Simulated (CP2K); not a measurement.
# C8H16O2 (isobutyl isobutyrate), step by step, part 3 of 3

CP2K 2026.2. Earlier steps stand in the parts before.

**4. The doublet cation: a structure relaxation at MNDOD (run 3)**

File molecule.pdb:

```
HETATM    1 C    MOL A   1       7.026   6.748   8.436  1.00  0.00           C
HETATM    2 C    MOL A   1       7.730   8.078   8.101  1.00  0.00           C
HETATM    3 C    MOL A   1       7.456   8.521   6.648  1.00  0.00           C
HETATM    4 C    MOL A   1       7.387   9.235   9.094  1.00  0.00           C
HETATM    5 O    MOL A   1       7.888   8.925  10.376  1.00  0.00           O
HETATM    6 C    MOL A   1       7.755   9.715  11.476  1.00  0.00           C
HETATM    7 O    MOL A   1       7.184  10.800  11.387  1.00  0.00           O
HETATM    8 C    MOL A   1       8.361   9.139  12.773  1.00  0.00           C
HETATM    9 C    MOL A   1       9.895   8.999  12.691  1.00  0.00           C
HETATM   10 C    MOL A   1       7.652   7.847  13.226  1.00  0.00           C
HETATM   11 H    MOL A   1       7.355   6.349   9.417  1.00  0.00           H
HETATM   12 H    MOL A   1       5.923   6.854   8.468  1.00  0.00           H
HETATM   13 H    MOL A   1       7.266   5.972   7.679  1.00  0.00           H
HETATM   14 H    MOL A   1       8.832   7.887   8.169  1.00  0.00           H
HETATM   15 H    MOL A   1       6.384   8.746   6.473  1.00  0.00           H
HETATM   16 H    MOL A   1       8.038   9.428   6.387  1.00  0.00           H
HETATM   17 H    MOL A   1       7.753   7.729   5.931  1.00  0.00           H
HETATM   18 H    MOL A   1       7.846  10.188   8.723  1.00  0.00           H
HETATM   19 H    MOL A   1       6.278   9.396   9.129  1.00  0.00           H
HETATM   20 H    MOL A   1       8.159   9.903  13.569  1.00  0.00           H
HETATM   21 H    MOL A   1      10.363   9.947  12.358  1.00  0.00           H
HETATM   22 H    MOL A   1      10.214   8.199  11.994  1.00  0.00           H
HETATM   23 H    MOL A   1      10.311   8.759  13.691  1.00  0.00           H
HETATM   24 H    MOL A   1       6.552   7.985  13.248  1.00  0.00           H
HETATM   25 H    MOL A   1       7.971   7.575  14.253  1.00  0.00           H
HETATM   26 H    MOL A   1       7.874   6.984  12.567  1.00  0.00           H
END
```

File molecule.inp:

```
&force_eval
    method QUICKSTEP
    &dft
        charge 1
        multiplicity 2
        uks T
        &qs
            method MNDOD
            eps_default 1.0E-10
            &se
                &coulomb
                    cutoff [angstrom] 50
                    rc_range [angstrom] 0
                &end coulomb
                &exchange
                    cutoff [angstrom] 50
                    rc_range [angstrom] 0
                &end exchange
            &end se
        &end qs
        &poisson
            periodic NONE
            poisson_solver ANALYTIC
        &end poisson
        &scf
            scf_guess ATOMIC
            eps_scf 1.0E-07
            max_scf 80
            added_mos 2
            &diagonalization
                algorithm STANDARD
            &end diagonalization
            &mixing
                method DIRECT_P_MIXING
                alpha 0.4
            &end mixing
        &end scf
        &print
            &moments
                periodic F
                reference COM
                max_moment 1
            &end moments
            &mulliken OFF
            &end mulliken
            &hirshfeld OFF
            &end hirshfeld
        &end print
    &end dft
    &subsys
        &cell
            abc [angstrom] 16.4 16.8 20.3
            periodic NONE
        &end cell
        &topology
            coord_file_name molecule.pdb
            coord_file_format PDB
            conn_file_format OFF
            &center_coordinates
            &end center_coordinates
        &end topology
    &end subsys
&end force_eval

&motion
    &geo_opt
        optimizer BFGS
        max_iter 100
        max_force 4.5E-04
        rms_force 3.0E-04
    &end geo_opt
    &print
        &trajectory
            &each
                geo_opt 1
            &end each
        &end trajectory
        &forces ON
            &each
                geo_opt 1
            &end each
        &end forces
        &restart OFF
        &end restart
        &restart_history OFF
        &end restart_history
    &end print
&end motion

&global
    project_name molecule
    run_type GEO_OPT
    print_level LOW
&end global
```

The run is started by

```bash
OMP_NUM_THREADS=1 cp2k.psmp molecule.inp > molecule.out
```

The log of the run:

```text
CP2K| version string:                                       CP2K version 2026.2
 CP2K| Input file name                                              molecule.inp

 GLOBAL| Basis set file name                                           BASIS_SET
 GLOBAL| Potential file name                                           POTENTIAL
 GLOBAL| Coordinate file name                                       molecule.pdb
 GLOBAL| Method name                                                        CP2K
 GLOBAL| Project name                                                   molecule
 GLOBAL| Run type                                                        GEO_OPT
 GLOBAL| FFT library                                                       FFTW3
 GLOBAL| Diagonalization library                                       ScaLAPACK
 GLOBAL| Global print level                                                  LOW
 GLOBAL| Total number of message passing processes                             1
 GLOBAL| Number of threads for this process                                    1
 GLOBAL| CPU model name                                                  UNKNOWN

                                   2008 - 2015

 SEMIEMPIRICAL|                             Coulomb Integral cutoff/taper values
 SEMIEMPIRICAL| Cutoff [a.u.]                                             94.486
 SEMIEMPIRICAL| Taper  [a.u.]                                             94.486
 SEMIEMPIRICAL| Range  [a.u.]                                              0.000

 SEMIEMPIRICAL|                            Exchange Integral cutoff/taper values
 SEMIEMPIRICAL| Cutoff [a.u.]                                             94.486
 SEMIEMPIRICAL| Taper  [a.u.]                                             94.486
 SEMIEMPIRICAL| Range  [a.u.]                                              0.000

 TOTAL NUMBERS AND MAXIMUM NUMBERS

  Total number of            - Atomic kinds:                                   3
                             - Atoms:                                         26
                             - Shell sets:                                    36
                             - Shells:                                        36
                             - Primitive Cartesian functions:                216
                             - Cartesian basis functions:                     56
                             - Spherical basis functions:                     56

  Maximum angular momentum of the orbital basis functions:                     1

 SCF PARAMETERS         Density guess:                                    ATOMIC
                        --------------------------------------------------------
                        max_scf:                                              80
                        max_scf_history:                                       0
                        max_diis:                                              4
                        --------------------------------------------------------
                        eps_scf:                                        1.00E-07
                        eps_scf_history:                                0.00E+00
                        eps_diis:                                       1.00E-01
                        eps_eigval:                                     1.00E-05
                        --------------------------------------------------------
                        level_shift [a.u.]:                             0.000000
                        added MOs                                         2    2
                        --------------------------------------------------------
                        Mixing method:                           DIRECT_P_MIXING
                        --------------------------------------------------------
                        No outer SCF

 BFGS| Use rational function optimization for step estimation:                NO
 BFGS| Use model Hessian for initial guess:                                  YES
 BFGS| Restart Hessian:                                                       NO
 BFGS| Trust radius:                                                       0.472

 *******************************************************************************
 ***                     STARTING GEOMETRY OPTIMIZATION                      ***
 ***                                   BFGS                                  ***
 *******************************************************************************

 Extrapolation method: initial_guess

 Spin 1

 Number of electrons:                                                         30
 Number of occupied orbitals:                                                 30
 Number of molecular orbitals:                                                32

 Spin 2

 Number of electrons:                                                         29
 Number of occupied orbitals:                                                 29
 Number of molecular orbitals:                                                31

 Number of orbital functions:                                                 56
 Number of independent orbital functions:                                     56

 SCF WAVEFUNCTION OPTIMIZATION

  Step     Update method      Time    Convergence         Total energy    Change
  ------------------------------------------------------------------------------
     1 P_Mix/Diag. 0.40E+00    0.0     0.42165727       -50.8137433703 -5.08E+01
     2 P_Mix/Diag. 0.40E+00    0.0     0.25446649       -56.9287219374 -6.11E+00
     3 P_Mix/Diag. 0.40E+00    0.0     0.15388101       -61.3826556276 -4.45E+00
     4 P_Mix/Diag. 0.40E+00    0.0     0.09330131       -64.3471313163 -2.96E+00
     5 DIIS/Diag.  0.68E-02    0.0     0.08553065       -66.2348921928 -1.89E+00
     6 DIIS/Diag.  0.32E-02    0.0     0.01953190       -69.2374861954 -3.00E+00
     7 DIIS/Diag.  0.53E-02    0.0     0.00957481       -69.2350144460  2.47E-03
     8 DIIS/Diag.  0.46E-02    0.0     0.03983025       -69.2351389675 -1.25E-04
     9 DIIS/Diag.  0.99E-02    0.0     0.07837511       -69.2286494274  6.49E-03
    10 DIIS/Diag.  0.37E-02    0.0     0.00224950       -69.2399572886 -1.13E-02
    11 DIIS/Diag.  0.37E-02    0.0     0.03201688       -69.2400345035 -7.72E-05
    12 DIIS/Diag.  0.40E-02    0.0     0.00870341       -69.2418335769 -1.80E-03
    13 DIIS/Diag.  0.40E-02    0.0     0.00943409       -69.2414603216  3.73E-04
    14 DIIS/Diag.  0.40E-02    0.0     0.01389497       -69.2417514281 -2.91E-04
    15 DIIS/Diag.  0.41E-02    0.0     0.05729170       -69.2425071145 -7.56E-04
    16 DIIS/Diag.  0.33E-02    0.0     0.00536772       -69.2373156920  5.19E-03
    17 DIIS/Diag.  0.34E-02    0.0     0.04740565       -69.2377560847 -4.40E-04
    18 DIIS/Diag.  0.37E-02    0.0     0.12027517       -69.2396612207 -1.91E-03
    19 P_Mix/Diag. 0.40E+00    0.0     0.01053059       -69.2334799379  6.18E-03
    20 DIIS/Diag.  0.13E-02    0.0     0.01091324       -69.2339538874 -4.74E-04
    21 DIIS/Diag.  0.32E-02    0.0     0.01332692       -69.2348783092 -9.24E-04
    22 DIIS/Diag.  0.33E-02    0.0     0.00407739       -69.2351076732 -2.29E-04
    23 DIIS/Diag.  0.33E-02    0.0     0.00071182       -69.2350739536  3.37E-05
    24 DIIS/Diag.  0.33E-02    0.0     0.01873551       -69.2350705118  3.44E-06
    25 DIIS/Diag.  0.29E-02    0.0     0.01928951       -69.2362512386 -1.18E-03
    26 DIIS/Diag.  0.29E-02    0.0     0.02659095       -69.2374982405 -1.25E-03
    27 DIIS/Diag.  0.31E-02    0.0     0.05255030       -69.2367531424  7.45E-04
    28 DIIS/Diag.  0.29E-02    0.0     0.02747030       -69.2356906428  1.06E-03
    29 DIIS/Diag.  0.33E-02    0.0     0.01169936       -69.2365756568 -8.85E-04
    30 DIIS/Diag.  0.31E-02    0.0     0.03996502       -69.2371850047 -6.09E-04
    31 DIIS/Diag.  0.28E-02    0.0     0.03663673       -69.2385877054 -1.40E-03
    32 DIIS/Diag.  0.30E-02    0.0     0.02074550       -69.2394660370 -8.78E-04
    33 DIIS/Diag.  0.28E-02    0.0     0.09458755       -69.2379809139  1.49E-03
    34 DIIS/Diag.  0.72E-02    0.0     0.02647146       -69.2268273776  1.12E-02
    35 DIIS/Diag.  0.54E-02    0.0     0.03983454       -69.2297740380 -2.95E-03
    36 DIIS/Diag.  0.37E-02    0.0     0.06129107       -69.2315260662 -1.75E-03
    37 DIIS/Diag.  0.36E-02    0.0     0.02950743       -69.2365114768 -4.99E-03
    38 DIIS/Diag.  0.34E-02    0.0     0.02536412       -69.2341625830  2.35E-03
    39 DIIS/Diag.  0.39E-02    0.0     0.03060012       -69.2330893950  1.07E-03
    40 DIIS/Diag.  0.33E-02    0.0     0.07630253       -69.2332936885 -2.04E-04
    41 DIIS/Diag.  0.40E-02    0.0     0.06853970       -69.2383786627 -5.08E-03
    42 DIIS/Diag.  0.36E-02    0.0     0.05749973       -69.2332778035  5.10E-03
    43 DIIS/Diag.  0.38E-02    0.0     0.04060687       -69.2288410342  4.44E-03
    44 DIIS/Diag.  0.68E-02    0.0     0.01407869       -69.2260068128  2.83E-03
    45 DIIS/Diag.  0.63E-02    0.0     0.10761443       -69.2260422868 -3.55E-05
    46 P_Mix/Diag. 0.40E+00    0.0     0.02060721       -69.2361733271 -1.01E-02
    47 DIIS/Diag.  0.17E-02    0.0     0.02578059       -69.2365687350 -3.95E-04
    48 DIIS/Diag.  0.44E-02    0.0     0.01840552       -69.2384449641 -1.88E-03
    49 DIIS/Diag.  0.42E-02    0.0     0.00580927       -69.2372831263  1.16E-03
    50 DIIS/Diag.  0.43E-02    0.0     0.00099655       -69.2376445833 -3.61E-04
    51 DIIS/Diag.  0.43E-02    0.0     0.11779605       -69.2375881287  5.65E-05
    52 P_Mix/Diag. 0.40E+00    0.0     0.01448053       -69.2266104594  1.10E-02
    53 DIIS/Diag.  0.14E-02    0.0     0.01219854       -69.2278464177 -1.24E-03
    54 DIIS/Diag.  0.35E-02    0.0     0.03066296       -69.2293185071 -1.47E-03
    55 DIIS/Diag.  0.35E-02    0.0     0.01136057       -69.2308952915 -1.58E-03
    56 DIIS/Diag.  0.35E-02    0.0     0.00172741       -69.2302185522  6.77E-04
    57 DIIS/Diag.  0.35E-02    0.0     0.04947529       -69.2303366582 -1.18E-04
    58 DIIS/Diag.  0.36E-02    0.0     0.06064133       -69.2346886348 -4.35E-03
    59 DIIS/Diag.  0.40E-02    0.0     0.03826699       -69.2395446373 -4.86E-03
    60 DIIS/Diag.  0.36E-02    0.0     0.01944989       -69.2365432675  3.00E-03
    61 DIIS/Diag.  0.33E-02    0.0     0.02756218       -69.2349842923  1.56E-03
    62 DIIS/Diag.  0.30E-02    0.0     0.02602981       -69.2332588575  1.73E-03
    63 DIIS/Diag.  0.31E-02    0.0     0.00221900       -69.2358702529 -2.61E-03
    64 DIIS/Diag.  0.31E-02    0.0     0.03741476       -69.2357363574  1.34E-04
    65 DIIS/Diag.  0.26E-02    0.0     0.00240342       -69.2326553201  3.08E-03
    66 DIIS/Diag.  0.26E-02    0.0     0.00618431       -69.2328865576 -2.31E-04
    67 DIIS/Diag.  0.25E-02    0.0     0.01455796       -69.2331557622 -2.69E-04
    68 DIIS/Diag.  0.27E-02    0.0     0.03966204       -69.2340942146 -9.38E-04
    69 DIIS/Diag.  0.24E-02    0.0     0.04042445       -69.2311019393  2.99E-03
    70 DIIS/Diag.  0.27E-02    0.0     0.02144266       -69.2335342004 -2.43E-03
    71 DIIS/Diag.  0.23E-02    0.0     0.01324578       -69.2339725965 -4.38E-04
    72 DIIS/Diag.  0.27E-02    0.0     0.00298255       -69.2341888660 -2.16E-04
    73 DIIS/Diag.  0.27E-02    0.0     0.02246830       -69.2344627219 -2.74E-04
    74 DIIS/Diag.  0.28E-02    0.0     0.00376400       -69.2328763889  1.59E-03
    75 DIIS/Diag.  0.28E-02    0.0     0.00700867       -69.2327583437  1.18E-04
    76 DIIS/Diag.  0.28E-02    0.0     0.01514439       -69.2328592624 -1.01E-04
    77 DIIS/Diag.  0.29E-02    0.0     0.07030281       -69.2340682802 -1.21E-03
    78 DIIS/Diag.  0.26E-02    0.0     0.00871080       -69.2287316455  5.34E-03
    79 DIIS/Diag.  0.26E-02    0.0     0.01327329       -69.2295124653 -7.81E-04
    80 DIIS/Diag.  0.24E-02    0.0     0.05478965       -69.2297643083 -2.52E-04

  Leaving inner SCF loop after reaching    80 steps.

  Core-core repulsion energy [eV]:                           7636.03887466105243
  Core Hamiltonian energy [eV]:                             -2921.28451181475657
  Two-electron integral energy [eV]:                       -13197.18410747811504
  Electronic energy [eV]:                                   -9519.87656555381363

  Total energy [eV]:                                        -1883.83769089276143

  Atomic reference energy [eV]:                              1890.84135253139630
  Heat of formation [kcal/mol]:                               161.50828701244774

 *******************************************************************************
 *   ___                                                                       *
 *  /   \                                                                      *
 * [ABORT]                                                                     *
 *  \___/     SCF run NOT converged. To continue the calculation regardless,   *
 *    |             please set the keyword IGNORE_CONVERGENCE_FAILURE.         *
 *  O/|                                                                        *
 * /| |                                                                        *
 * / \                                                            qs_scf.F:702 *
 *******************************************************************************

 ===== Routine Calling Stack =====

            7 scf_env_do_scf
            6 qs_energies
            5 qs_forces
            4 cp_eval_at
            3 geoopt_bfgs
            2 cp_geo_opt
            1 CP2K

Program received signal SIGABRT: Process abort signal.

Backtrace for this error:
#0  0x41ae5a30f957 in ???
#1  0x41ae7abc4cac in __pthread_kill_implementation
#2  0x41ae7ab6bfb7 in raise
#3  0x41ae7ab55d37 in abort
#4  0x41ae5a9e2d83 in ???
#5  0x41ae5a9e4297 in ???
#6  0x41ae5b8b99ab in ???
#7  0x41ae5b8c3c7b in ???
#8  0x41ae5b73555b in ???
#9  0x41ae5a5c4d13 in ???
#10  0x41ae5a3ba0cf in ???
#11  0x41ae5be8f98b in ???
#12  0x41ae5cb514c3 in ???
#13  0x41ae5be8ed83 in ???
#14  0x41ae5ac96f57 in ???
#15  0x41ae5ac99d0b in ???
#16  0x41ae5a3b0db3 in ???
#17  0x41ae5a3aef13 in ???
#18  0x41ae7ab56573 in __libc_start_call_main
#19  0x41ae7ab56657 in __libc_start_main_impl
#20  0x41ae5a3af06f in ???
#21  0xffffffffffffffff in ???
```

Wall time 0.5 s (1 thread of Arm Neoverse V2, shared host).

The run stopped without converging.

**5. Summary of results**

What follows sums up all 3 parts.

```
                             quantity                      value
run 1, MNDOD: total energy at the end               -69.66426 Eh
          run 1, MNDOD: dipole moment                     1.99 D
      run 1, MNDOD: heat of formation            -111.1 kcal/mol
                doublet cation, run 2  no result (not converged)
                doublet cation, run 3  no result (not converged)
```

**Reading.** The optimisation (run 1, MNDOD) took 24 steps. The measured heat of formation at 298 K is -129.8 kcal/mol (CRC Handbook of Chemistry and Physics); the method is off by +18.6 kcal/mol. 2 of the 3 runs did not end normally.
